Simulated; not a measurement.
# MnN hexadecafluorophthalocyanine (C₃₂F₁₆MnN₉): one molecule under many settings, part 2 of 2

Gaussian basis; the settings change from run to run. Earlier steps stand in the parts before.

### Step 4. SVWN5/6-31G

Set apart from the defaults: charge -1, multiplicity 2, density fitting with def2-universal-jkfit, a point charge of 0.50 e beside it.

in.yaml reads:

```yaml
crystal:
  periodic: [false, false, false]
  atoms:
    - {symbol: F, position_ang: [-6.030474, 5.013928, -0.116127]}
    - {symbol: C, position_ang: [-5.338013, 3.875831, -0.087846]}
    - {symbol: C, position_ang: [-6.041543, 2.648757, -0.090790]}
    - {symbol: F, position_ang: [-7.373490, 2.671477, -0.121810]}
    - {symbol: C, position_ang: [-5.356345, 1.419965, -0.060103]}
    - {symbol: F, position_ang: [-6.055208, 0.288956, -0.067196]}
    - {symbol: C, position_ang: [-3.956711, 1.451742, -0.019260]}
    - {symbol: C, position_ang: [-3.251910, 2.681049, -0.016505]}
    - {symbol: C, position_ang: [-3.931465, 3.905150, -0.054270]}
    - {symbol: F, position_ang: [-3.308403, 5.079645, -0.055565]}
    - {symbol: C, position_ang: [-1.835993, 2.341593, 0.026724]}
    - {symbol: N, position_ang: [-0.885232, 3.261047, 0.029644]}
    - {symbol: C, position_ang: [0.399779, 2.947721, 0.026511]}
    - {symbol: N, position_ang: [0.966723, 1.688056, 0.046842]}
    - {symbol: C, position_ang: [2.340260, 1.835117, 0.023874]}
    - {symbol: N, position_ang: [3.259746, 0.884378, 0.024947]}
    - {symbol: C, position_ang: [2.946461, -0.400616, 0.022481]}
    - {symbol: N, position_ang: [1.686744, -0.967469, 0.043599]}
    - {symbol: C, position_ang: [1.833747, -2.340964, 0.020827]}
    - {symbol: N, position_ang: [0.882987, -3.260486, 0.022337]}
    - {symbol: C, position_ang: [-0.402002, -2.947211, 0.020631]}
    - {symbol: N, position_ang: [-0.968868, -1.687510, 0.043022]}
    - {symbol: C, position_ang: [-2.342383, -1.834611, 0.021450]}
    - {symbol: N, position_ang: [-3.261889, -0.883880, 0.023912]}
    - {symbol: C, position_ang: [-2.948583, 0.401144, 0.023116]}
    - {symbol: N, position_ang: [-1.688913, 0.968033, 0.046354]}
    - {symbol: C, position_ang: [-2.681796, -3.250566, -0.022006]}
    - {symbol: C, position_ang: [-3.905826, -3.930200, -0.060651]}
    - {symbol: F, position_ang: [-5.080362, -3.307206, -0.064288]}
    - {symbol: C, position_ang: [-3.876448, -5.336795, -0.092273]}
    - {symbol: F, position_ang: [-5.014511, -6.029297, -0.120866]}
    - {symbol: C, position_ang: [-2.649397, -6.040351, -0.092706]}
    - {symbol: F, position_ang: [-2.672104, -7.372339, -0.121920]}
    - {symbol: C, position_ang: [-1.420653, -5.355098, -0.061498]}
    - {symbol: F, position_ang: [-0.289630, -6.053970, -0.065802]}
    - {symbol: C, position_ang: [-1.452509, -3.955413, -0.022485]}
    - {symbol: C, position_ang: [3.249686, -2.680374, -0.022235]}
    - {symbol: C, position_ang: [3.929199, -3.904425, -0.062009]}
    - {symbol: F, position_ang: [3.305993, -5.078834, -0.067058]}
    - {symbol: C, position_ang: [5.335797, -3.875195, -0.093089]}
    - {symbol: F, position_ang: [6.028141, -5.013312, -0.123020]}
    - {symbol: C, position_ang: [6.039490, -2.648212, -0.091960]}
    - {symbol: F, position_ang: [7.371482, -2.671038, -0.120578]}
    - {symbol: C, position_ang: [5.354352, -1.419429, -0.059650]}
    - {symbol: F, position_ang: [6.053294, -0.288451, -0.062604]}
    - {symbol: C, position_ang: [3.954649, -1.451152, -0.021089]}
    - {symbol: C, position_ang: [2.679642, 3.251099, -0.019167]}
    - {symbol: C, position_ang: [3.903571, 3.930789, -0.060538]}
    - {symbol: F, position_ang: [5.078048, 3.307715, -0.066948]}
    - {symbol: C, position_ang: [3.874163, 5.337382, -0.092351]}
    - {symbol: F, position_ang: [5.012161, 6.029858, -0.123787]}
    - {symbol: C, position_ang: [2.647074, 6.040870, -0.090224]}
    - {symbol: F, position_ang: [2.669584, 7.372846, -0.119865]}
    - {symbol: C, position_ang: [1.418444, 5.355517, -0.056415]}
    - {symbol: F, position_ang: [0.287300, 6.054210, -0.058654]}
    - {symbol: C, position_ang: [1.450328, 3.955871, -0.017198]}
    - {symbol: Mn, position_ang: [-0.001021, -0.000229, 0.456811]}
    - {symbol: N, position_ang: [-0.000766, -0.002309, 1.951721]}
basis:
  gaussian: {orbitals: 6-31G, fitting: {mean_field: def2-universal-jkfit}, point_charges: [{charge: 0.50, position_ang: [11.345, -0.415, 0.692]}]}
total_charge: -1
magnetization: {spin_polarized: true, initial_magnetization: 1}
hamiltonian: {xc: {name: SVWN5}}
scf: {omitted_lower_state_checks: [starts]}
output: {forces: true}
```

Run with:

```bash
$ dft run in.yaml --threads 4 --pin off --events-out ev --progress --plain --max-ram 46080MiB --backend cuda --devices 0, --max-vram 37GiB
```

The log of the run:

```text
Functional definition: SVWN5
  name "SVWN5"
  cite "Dirac, Proc. Camb. Phil. Soc. 26, 376 (1930) doi:10.1017/S0305004100016108"
  cite "Slater, Phys. Rev. 81, 385 (1951) doi:10.1103/PhysRev.81.385"
  cite "Vosko, Wilk & Nusair, Can. J. Phys. 58, 1200 (1980) doi:10.1139/p80-159"
  exchange = slater_x
  correlation = vwn5_c
these checks for a lower state are left out or cut short: starts
4589 factors; integrals over basis functions are off by at most 2.1e-3 eV
mean field evaluation 1: about -120582.3999 eV, gradient 1.0e2 eV
mean field evaluation 2: about -119980.7901 eV, gradient 3.5e2 eV
mean field evaluation 4: about -120340.3666 eV, gradient 2.3e2 eV
mean field evaluation 8: about -120624.7259 eV, gradient 7.4e-1 eV
mean field evaluation 16: about -120624.7466 eV, gradient 1.8e-5 eV
mean field -120624.74664755 eV, -4432.8776769077 hartree, gradient 2.4e-6 eV, S^2 0.751855; 0 other end points of the search recorded, 0 dependent functions left out
the calculation of the forces begins
reference -120624.74671510 eV, -4432.8776793899 hartree; 213, 212 occupied and 329, 330 virtual orbitals, 4589 factors
Total energy: -120624.74671510 eV, -4432.8776793899 hartree
Atom 0 at    -6.030474     5.013928    -0.116127 Å, force    -0.796149     1.276563    -0.035857 eV/Å
Atom 1 at    -5.338013     3.875831    -0.087846 Å, force     1.246308    -1.738213     0.048676 eV/Å
Atom 2 at    -6.041543     2.648757    -0.090790 Å, force     2.087176    -0.179315     0.049174 eV/Å
Atom 3 at    -7.373490     2.671477    -0.121810 Å, force    -1.544787     0.042438    -0.039087 eV/Å
Atom 4 at    -5.356345     1.419965    -0.060103 Å, force     1.035088     1.846478     0.014574 eV/Å
Atom 5 at    -6.055208     0.288956    -0.067196 Å, force    -0.762845    -1.183983    -0.007687 eV/Å
Atom 6 at    -3.956711     1.451742    -0.019260 Å, force     0.010593    -0.206205    -0.013135 eV/Å
Atom 7 at    -3.251910     2.681049    -0.016505 Å, force     0.388939     0.089630    -0.006243 eV/Å
Atom 8 at    -3.931465     3.905150    -0.054270 Å, force    -1.157045    -1.813216     0.004219 eV/Å
Atom 9 at    -3.308403     5.079645    -0.055565 Å, force     0.664587     1.281031    -0.001558 eV/Å
Atom 10 at    -1.835993     2.341593     0.026724 Å, force    -0.712381     0.858828    -0.031634 eV/Å
Atom 11 at    -0.885232     3.261047     0.029644 Å, force     0.221857    -0.240010    -0.011637 eV/Å
Atom 12 at     0.399779     2.947721     0.026511 Å, force    -0.027431     1.101471    -0.026521 eV/Å
Atom 13 at     0.966723     1.688056     0.046842 Å, force     0.104839    -0.801945     0.217013 eV/Å
Atom 14 at     2.340260     1.835117     0.023874 Å, force     0.151428     0.333984    -0.046195 eV/Å
Atom 15 at     3.259746     0.884378     0.024947 Å, force     0.116932     0.247920     0.043617 eV/Å
Atom 16 at     2.946461    -0.400616     0.022481 Å, force     0.282269    -0.487848    -0.054411 eV/Å
Atom 17 at     1.686744    -0.967469     0.043599 Å, force    -0.206225     0.675213     0.230169 eV/Å
Atom 18 at     1.833747    -2.340964     0.020827 Å, force     0.800675    -0.799367    -0.035820 eV/Å
Atom 19 at     0.882987    -3.260486     0.022337 Å, force    -0.359080     0.186659    -0.011192 eV/Å
Atom 20 at    -0.402002    -2.947211     0.020631 Å, force     0.134254    -1.106562    -0.025529 eV/Å
Atom 21 at    -0.968868    -1.687510     0.043022 Å, force    -0.090465     0.832117     0.217421 eV/Å
Atom 22 at    -2.342383    -1.834611     0.021450 Å, force    -0.165796    -0.282996    -0.043931 eV/Å
Atom 23 at    -3.261889    -0.883880     0.023912 Å, force    -0.053642    -0.263237     0.037099 eV/Å
Atom 24 at    -2.948583     0.401144     0.023116 Å, force    -0.283501     0.504828    -0.050183 eV/Å
Atom 25 at    -1.688913     0.968033     0.046354 Å, force     0.269699    -0.729565     0.228212 eV/Å
Atom 26 at    -2.681796    -3.250566    -0.022006 Å, force    -0.105777     0.009448    -0.017148 eV/Å
Atom 27 at    -3.905826    -3.930200    -0.060651 Å, force     1.846877    -0.978608     0.011782 eV/Å
Atom 28 at    -5.080362    -3.307206    -0.064288 Å, force    -1.236800     0.620551    -0.004414 eV/Å
Atom 29 at    -3.876448    -5.336795    -0.092273 Å, force     1.744186     1.120895     0.043865 eV/Å
Atom 30 at    -5.014511    -6.029297    -0.120866 Å, force    -1.297294    -0.804715    -0.036094 eV/Å
Atom 31 at    -2.649397    -6.040351    -0.092706 Å, force     0.109132     2.124403     0.047424 eV/Å
Atom 32 at    -2.672104    -7.372339    -0.121920 Å, force    -0.037422    -1.491485    -0.036049 eV/Å
Atom 33 at    -1.420653    -5.355098    -0.061498 Å, force    -1.870553     1.044112     0.010893 eV/Å
Atom 34 at    -0.289630    -6.053970    -0.065802 Å, force     1.214562    -0.770657    -0.004756 eV/Å
Atom 35 at    -1.452509    -3.955413    -0.022485 Å, force     0.247691     0.031895    -0.008265 eV/Å
Atom 36 at     3.249686    -2.680374    -0.022235 Å, force    -0.513160    -0.091535    -0.002752 eV/Å
Atom 37 at     3.929199    -3.904425    -0.062009 Å, force     1.216387     1.784097     0.009980 eV/Å
Atom 38 at     3.305993    -5.078834    -0.067058 Å, force    -0.646220    -1.270863    -0.005762 eV/Å
Atom 39 at     5.335797    -3.875195    -0.093089 Å, force    -1.364899     1.743892     0.050316 eV/Å
Atom 40 at     6.028141    -5.013312    -0.123020 Å, force     0.872044    -1.347691    -0.038662 eV/Å
Atom 41 at     6.039490    -2.648212    -0.091960 Å, force    -2.393706     0.257826     0.053796 eV/Å
Atom 42 at     7.371482    -2.671038    -0.120578 Å, force     1.864201    -0.028714    -0.035314 eV/Å
Atom 43 at     5.354352    -1.419429    -0.059650 Å, force    -1.148444    -2.044657     0.007876 eV/Å
Atom 44 at     6.053294    -0.288451    -0.062604 Å, force     0.897902     1.318975    -0.001076 eV/Å
Atom 45 at     3.954649    -1.451152    -0.021089 Å, force    -0.004142     0.294201    -0.015334 eV/Å
Atom 46 at     2.679642     3.251099    -0.019167 Å, force     0.128528    -0.071522    -0.018689 eV/Å
Atom 47 at     3.903571     3.930789    -0.060538 Å, force    -1.970650     1.073711     0.016106 eV/Å
Atom 48 at     5.078048     3.307715    -0.066948 Å, force     1.350148    -0.670119    -0.006539 eV/Å
Atom 49 at     3.874163     5.337382    -0.092351 Å, force    -1.785432    -1.201727     0.049980 eV/Å
Atom 50 at     5.012161     6.029858    -0.123787 Å, force     1.374058     0.843548    -0.040197 eV/Å
Atom 51 at     2.647074     6.040870    -0.090224 Å, force    -0.164759    -2.135448     0.049005 eV/Å
Atom 52 at     2.669584     7.372846    -0.119865 Å, force     0.048852     1.511413    -0.036993 eV/Å
Atom 53 at     1.418444     5.355517    -0.056415 Å, force     1.872042    -0.994175     0.007895 eV/Å
Atom 54 at     0.287300     6.054210    -0.058654 Å, force    -1.191083     0.759446    -0.002839 eV/Å
Atom 55 at     1.450328     3.955871    -0.017198 Å, force    -0.311049    -0.078003    -0.008633 eV/Å
Atom 56 at    -0.001021    -0.000229     0.456811 Å, force    -0.019165     0.006535    -1.894586 eV/Å
Atom 57 at    -0.000766    -0.002309     1.951721 Å, force     0.006620    -0.000949     1.217159 eV/Å
Dipole moment:    -0.581507     0.028336    -0.284668 e Å
Checks for a lower state left out: starts
```

Wall time 15 s (1 × H100 (card shared with other runs) with 4 threads of AMD EPYC 7R13, shared host); peak host memory 1.4 GiB.

Largest force 2.408 eV/Å, ⟨S²⟩ 0.752.

### Step 5. All runs side by side

```csv
level,charge,multiplicity,geometry,functions,energy (eV),time
r2SCANh/STO-3G,1,2,relaxed,303,-119806.556,54 s
B97/6-31G,0,1,relaxed,542,-121320.559,10 s
SVWN5/6-31G,-1,2,"relaxed, point charge",542,-120624.747,15 s
```

### Step 6. Results

What follows sums up all 2 parts.

```
quantity                 value
    runs                     3
quickest       B97/6-31G, 10 s
 slowest  r2SCANh/STO-3G, 54 s
```

What this shows: The runs differ in state or geometry as well as level, so their energies can't be set against each other. r2SCANh/STO-3G took 5 times as long as B97/6-31G. The jobs differ in tasks and options as well as level.
